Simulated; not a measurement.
# C3H8B radical: one molecule under many settings, part 2 of 2

Gaussian basis; the settings change from run to run. Earlier steps stand in the parts before.

## Step 8: HSE06/ANO-RCC-VTZP

Options: atoms shaken by 0.15 Å, density fitting with def2-universal-jkfit, a point charge of 0.50 e beside it, relativity set to scalar.

File in.yaml:

```yaml
crystal:
  periodic: [false, false, false]
  atoms:
    - {symbol: C, position_ang: [-0.072964, 1.886729, 0.808497]}
    - {symbol: B, position_ang: [-0.938572, 0.651374, 0.015822]}
    - {symbol: C, position_ang: [-0.938339, -0.805135, -0.218724]}
    - {symbol: C, position_ang: [0.481856, -1.573271, -0.360371]}
    - {symbol: H, position_ang: [0.877204, 2.090895, -0.497713]}
    - {symbol: H, position_ang: [-0.024874, 2.636523, 0.875259]}
    - {symbol: H, position_ang: [0.846174, 1.166114, 1.140833]}
    - {symbol: H, position_ang: [-1.162698, -0.797461, -1.429290]}
    - {symbol: H, position_ang: [-1.535862, -1.128306, 0.791908]}
    - {symbol: H, position_ang: [1.423897, -1.141487, 0.714013]}
    - {symbol: H, position_ang: [1.031765, -0.860754, -1.032988]}
    - {symbol: H, position_ang: [0.381646, -2.381847, -0.835105]}
basis:
  gaussian: {orbitals: ANO-RCC-VTZP, fitting: {mean_field: def2-universal-jkfit}, point_charges: [{charge: 0.50, position_ang: [4.821, 0.651, 0.881]}]}
magnetization: {spin_polarized: true, initial_magnetization: 1}
hamiltonian: {xc: {name: HSE06}, pseudopotentials: {relativity: scalar}}
output: {forces: true}
```

Run with:

```sh
dft run in.yaml --threads 2 --pin off --events-out ev --progress --plain --max-ram 32768MiB --backend cpu
```

Output:

```text
Functional definition: HSE06
  name "HSE06"
  cite "Heyd, Scuseria & Ernzerhof, J. Chem. Phys. 118, 8207 (2003) doi:10.1063/1.1564060"
  cite "Krukau, Vydrov, Izmaylov & Scuseria, J. Chem. Phys. 125, 224106 (2006) doi:10.1063/1.2404663"
  cite "Heyd & Scuseria, J. Chem. Phys. 120, 7274 (2004) doi:10.1063/1.1668634"
  cite "Ernzerhof & Perdew, J. Chem. Phys. 109, 3313 (1998) doi:10.1063/1.476928"
  cite "Perdew, Burke & Ernzerhof, Phys. Rev. Lett. 77, 3865 (1996) doi:10.1103/PhysRevLett.77.3865"
  parent pbe
  parameter a = 0.25
  parameter omega = 0.11/bohr
  # The whole range is PBE's own exchange, as in plane waves. The composition of these papers is wPBEh.
  exchange = pbe_x - a*pbe_x_sr(omega) + a*exact_x_sr(omega)
  correlation = pbe_c
444 factors; integrals over basis functions are off by at most 9.3e-1 eV
444 factors; integrals over basis functions are off by at most 4.7e-7 eV
mean field evaluation 1: about -3887.5440 eV, gradient 5.5e1 eV
mean field evaluation 2: about -3868.3410 eV, gradient 7.4e1 eV
mean field evaluation 4: about -3902.8303 eV, gradient 3.9e0 eV
mean field evaluation 8: about -3902.9276 eV, gradient 1.5e-1 eV
mean field evaluation 16: about -3902.9279 eV, gradient 1.5e-3 eV
mean field -3902.92789890 eV, -143.4299547850 hartree, gradient 6.4e-5 eV, S^2 0.753769; 2 other end points of the search recorded, 0 dependent functions left out
the calculation of the forces begins
reference -3902.92799524 eV, -143.4299583255 hartree; 16, 15 occupied and 216, 217 virtual orbitals, 444 factors
Total energy: -3902.92799524 eV, -143.4299583255 hartree
Relativity: scalar
Atom 0 at    -0.072964     1.886729     0.808497 Å, force     2.789367   -38.022768    -8.366889 eV/Å
Atom 1 at    -0.938572     0.651374     0.015822 Å, force     0.115086     5.191442     1.833755 eV/Å
Atom 2 at    -0.938339    -0.805135    -0.218724 Å, force     2.124158    -1.626149    -0.723242 eV/Å
Atom 3 at     0.481856    -1.573271    -0.360371 Å, force     2.515560    11.376679     5.428486 eV/Å
Atom 4 at     0.877204     2.090895    -0.497713 Å, force    -2.368981    -0.829762     2.408878 eV/Å
Atom 5 at    -0.024874     2.636523     0.875259 Å, force     0.888928    32.991114     4.079170 eV/Å
Atom 6 at     0.846174     1.166114     1.140833 Å, force    -1.885846     2.376761     0.550350 eV/Å
Atom 7 at    -1.162698    -0.797461    -1.429290 Å, force    -1.127875    -0.877034     3.110470 eV/Å
Atom 8 at    -1.535862    -1.128306     0.791908 Å, force     0.414199     0.023355    -3.121153 eV/Å
Atom 9 at     1.423897    -1.141487     0.714013 Å, force    -2.917213    -2.499156    -2.662020 eV/Å
Atom 10 at     1.031765    -0.860754    -1.032988 Å, force    -0.479103    -0.816274     0.000875 eV/Å
Atom 11 at     0.381646    -2.381847    -0.835105 Å, force    -0.058159    -7.286789    -2.539466 eV/Å
Dipole moment:    -0.018371    -0.112680    -0.070581 e Å
```

Wall time 16 s (2 threads, shared host); peak memory 0.72 GiB.

Largest force 39.032 eV/Å, dipole 0.64 D, ⟨S²⟩ 0.754.

## Step 9: rPW86-PBE/pcseg-2

This run has atoms shaken by 0.03 Å, D3(BJ) with three-body dispersion.

File in.yaml:

```yaml
crystal:
  periodic: [false, false, false]
  atoms:
    - {symbol: C, position_ang: [0.199810, 1.771880, 0.601492]}
    - {symbol: B, position_ang: [-0.904293, 0.832812, 0.110267]}
    - {symbol: C, position_ang: [-0.843249, -0.673270, -0.269050]}
    - {symbol: C, position_ang: [0.511955, -1.322258, -0.415049]}
    - {symbol: H, position_ang: [0.623117, 2.042070, -0.362963]}
    - {symbol: H, position_ang: [-0.172008, 2.562374, 1.054556]}
    - {symbol: H, position_ang: [0.951414, 1.281282, 1.211799]}
    - {symbol: H, position_ang: [-1.381755, -0.877629, -1.229849]}
    - {symbol: H, position_ang: [-1.473677, -1.242820, 0.408247]}
    - {symbol: H, position_ang: [1.006545, -1.232805, 0.567597]}
    - {symbol: H, position_ang: [1.141725, -0.863466, -1.192255]}
    - {symbol: H, position_ang: [0.474824, -2.373701, -0.574660]}
basis:
  gaussian: {orbitals: pcseg-2}
magnetization: {spin_polarized: true, initial_magnetization: 1}
hamiltonian: {xc: {name: rPW86-PBE}, dispersion: d3bjatm}
output: {forces: true}
```

Same command.

Output, shortened:

```text
Functional definition: rPW86-PBE
  name "rPW86-PBE"
  cite "Murray, Lee & Langreth, J. Chem. Theory Comput. 5, 2754 (2009) doi:10.1021/ct900365q"
  cite "Perdew, Burke & Ernzerhof, Phys. Rev. Lett. 77, 3865 (1996) doi:10.1103/PhysRevLett.77.3865"
  parent pbe
[...]
1074 factors; their error is unknown
[...]
mean field -3926.69539162 eV, -144.3033940323 hartree, gradient 5.7e-5 eV, S^2 0.751755; 0 other end points of the search recorded, 0 dependent functions left out
[...]
reference -3926.69552753 eV, -144.3033990267 hartree; 16, 15 occupied and 216, 217 virtual orbitals, 1074 factors
Total energy: -3926.90916906 eV, -144.3112502082 hartree
Atom 0 at     0.199810     1.771880     0.601492 Å, force     0.862246    -3.765517    -1.806656 eV/Å
Atom 1 at    -0.904293     0.832812     0.110267 Å, force    -0.411051    -0.639869    -0.043086 eV/Å
Atom 2 at    -0.843249    -0.673270    -0.269050 Å, force    -0.884014     0.015100    -1.615299 eV/Å
Atom 3 at     0.511955    -1.322258    -0.415049 Å, force     1.118232     0.668856     1.206807 eV/Å
Atom 4 at     0.623117     2.042070    -0.362963 Å, force     0.529277     0.388124    -0.348436 eV/Å
Atom 5 at    -0.172008     2.562374     1.054556 Å, force    -1.483781     4.091812     2.128075 eV/Å
Atom 6 at     0.951414     1.281282     1.211799 Å, force     0.462100    -0.152613     0.117296 eV/Å
Atom 7 at    -1.381755    -0.877629    -1.229849 Å, force    -0.041288     0.480774     0.358122 eV/Å
Atom 8 at    -1.473677    -1.242820     0.408247 Å, force    -0.211397    -0.113531     0.585530 eV/Å
Atom 9 at     1.006545    -1.232805     0.567597 Å, force     0.415133     0.116294    -0.309659 eV/Å
Atom 10 at     1.141725    -0.863466    -1.192255 Å, force    -0.116681    -0.035758     0.208649 eV/Å
Atom 11 at     0.474824    -2.373701    -0.574660 Å, force    -0.238775    -1.053671    -0.481344 eV/Å
Dipole moment:     0.188059    -0.115826     0.014116 e Å
```

It took 13 s on 2 threads, shared host.

Largest force 4.845 eV/Å, dipole 1.06 D, ⟨S²⟩ 0.752.

## Step 10: wB97X/pcseg-2

Set apart from the defaults: charge -1, multiplicity 1, density fitting with cc-pVTZ-jkfit, high accuracy.

File in.yaml:

```yaml
crystal:
  periodic: [false, false, false]
  atoms:
    - {symbol: C, position_ang: [0.165040, 1.760091, 0.580947]}
    - {symbol: B, position_ang: [-0.941081, 0.791901, 0.106881]}
    - {symbol: C, position_ang: [-0.861770, -0.704935, -0.285948]}
    - {symbol: C, position_ang: [0.527060, -1.341008, -0.372633]}
    - {symbol: H, position_ang: [0.637117, 2.132058, -0.342570]}
    - {symbol: H, position_ang: [-0.187746, 2.638261, 1.123639]}
    - {symbol: H, position_ang: [0.963575, 1.272033, 1.154280]}
    - {symbol: H, position_ang: [-1.424536, -0.866182, -1.214005]}
    - {symbol: H, position_ang: [-1.472934, -1.224713, 0.469804]}
    - {symbol: H, position_ang: [1.066358, -1.249910, 0.573283]}
    - {symbol: H, position_ang: [1.135703, -0.858239, -1.141226]}
    - {symbol: H, position_ang: [0.470217, -2.404557, -0.618554]}
basis:
  gaussian: {orbitals: pcseg-2, fitting: {mean_field: cc-pVTZ-jkfit}}
total_charge: -1
hamiltonian: {xc: {name: wB97X}}
accuracy: high
output: {forces: true}
```

Launched as before.

Output, shortened:

```text
Functional definition: wB97X
  name "wB97X"
  cite "Chai & Head-Gordon, J. Chem. Phys. 128, 084106 (2008) doi:10.1063/1.2834918"
  cite "Becke, J. Chem. Phys. 107, 8554 (1997) doi:10.1063/1.475007"
[...]
  # The coefficients of nought are those of the uniform gas.
[...]
      + exact_x_lr(omega)
[...]
      + integral(e_c_pw_opposite_spin*poly(b97_u_opposite, 1, cos1, cos2, cos3, cos4))
556 factors; integrals over basis functions are off by at most 7.9e-1 eV
556 factors; integrals over basis functions are off by at most 3.4e-6 eV
[...]
mean field -3915.52055209 eV, -143.8927262541 hartree, gradient 3.2e-8 eV, S^2 0.000000; 0 other end points of the search recorded, 0 dependent functions left out
[...]
reference -3915.52054852 eV, -143.8927261228 hartree; 16, 16 occupied and 216, 216 virtual orbitals, 556 factors
Total energy: -3915.52054852 eV, -143.8927261228 hartree
[...]
Atom 2 at    -0.861770    -0.704935    -0.285948 Å, force     0.750647    -0.701496    -0.048019 eV/Å
Atom 3 at     0.527060    -1.341008    -0.372633 Å, force     0.127211    -0.403688    -0.107238 eV/Å
Atom 4 at     0.637117     2.132058    -0.342570 Å, force    -0.013495     0.027916    -0.128025 eV/Å
Atom 5 at    -0.187746     2.638261     1.123639 Å, force     0.065002    -0.198048    -0.124144 eV/Å
Atom 6 at     0.963575     1.272033     1.154280 Å, force     0.584985    -0.071796     0.440485 eV/Å
Atom 7 at    -1.424536    -0.866182    -1.214005 Å, force     0.127513     0.057769     0.159349 eV/Å
Atom 8 at    -1.472934    -1.224713     0.469804 Å, force     0.107207     0.145699    -0.067249 eV/Å
Atom 9 at     1.066358    -1.249910     0.573283 Å, force     0.030185     0.035657     0.006238 eV/Å
Atom 10 at     1.135703    -0.858239    -1.141226 Å, force     0.031165     0.027441     0.009482 eV/Å
Atom 11 at     0.470217    -2.404557    -0.618554 Å, force     0.177486    -0.180006    -0.039140 eV/Å
Dipole moment:     1.203807    -0.975575    -0.069516 e Å
```

It took 30 s on 2 threads, shared host; peak memory 0.77 GiB.

Largest force 3.174 eV/Å.

## Step 11: All runs side by side

```
               level  charge  multiplicity               geometry  functions  energy (eV)   time
       SPW92/cc-pVTZ       0             2                relaxed        232    -3878.134  3.7 s
   B3LYP/aug-pcseg-2       0             2                relaxed        368    -3917.868   17 s
rPW86-PBE/def2-mTZVP       0             2                relaxed        100    -3926.512  4.9 s
    B3LYP/def2-TZVPP       0             2  relaxed, point charge        236    -3917.825  7.5 s
       B2PLYP/STO-3G       0             2                relaxed         28    -3861.141  2.8 s
        BLYP/pcseg-2       0             2                 shaken        232    -3904.323   10 s
  HSE06/ANO-RCC-VTZP       0             2   shaken, point charge        232    -3902.928   16 s
   rPW86-PBE/pcseg-2       0             2                 shaken        232    -3926.909   13 s
       wB97X/pcseg-2      -1             1                relaxed        232    -3915.521   30 s
```

## Step 12: What came out

What follows sums up all 2 parts.

| quantity | value |
| --- | --- |
| runs | 9 |
| quickest | B2PLYP/STO-3G, 2.8 s |
| slowest | wB97X/pcseg-2, 30 s |
| spread of total energies, same state and geometry | 65.4 eV |

Run time spans a factor of 11, from B2PLYP/STO-3G to wB97X/pcseg-2. The jobs differ in tasks and options as well as level. Total energies at one charge and spin differ by 65 eV between levels, so only differences within one level mean anything. At the PBE0-D4/def2-TZVP geometry and in the same state, runs without warnings or point charges leave forces up to 0.30 eV/Å (B3LYP/aug-pcseg-2), against 4.8 eV/Å where the atoms were moved.

Hardware used for the timed runs behind this: 2 threads (processor not recorded), plus one NVIDIA H100 GPU for one of the runs. Some GPUs were shared, and the program was a development build.
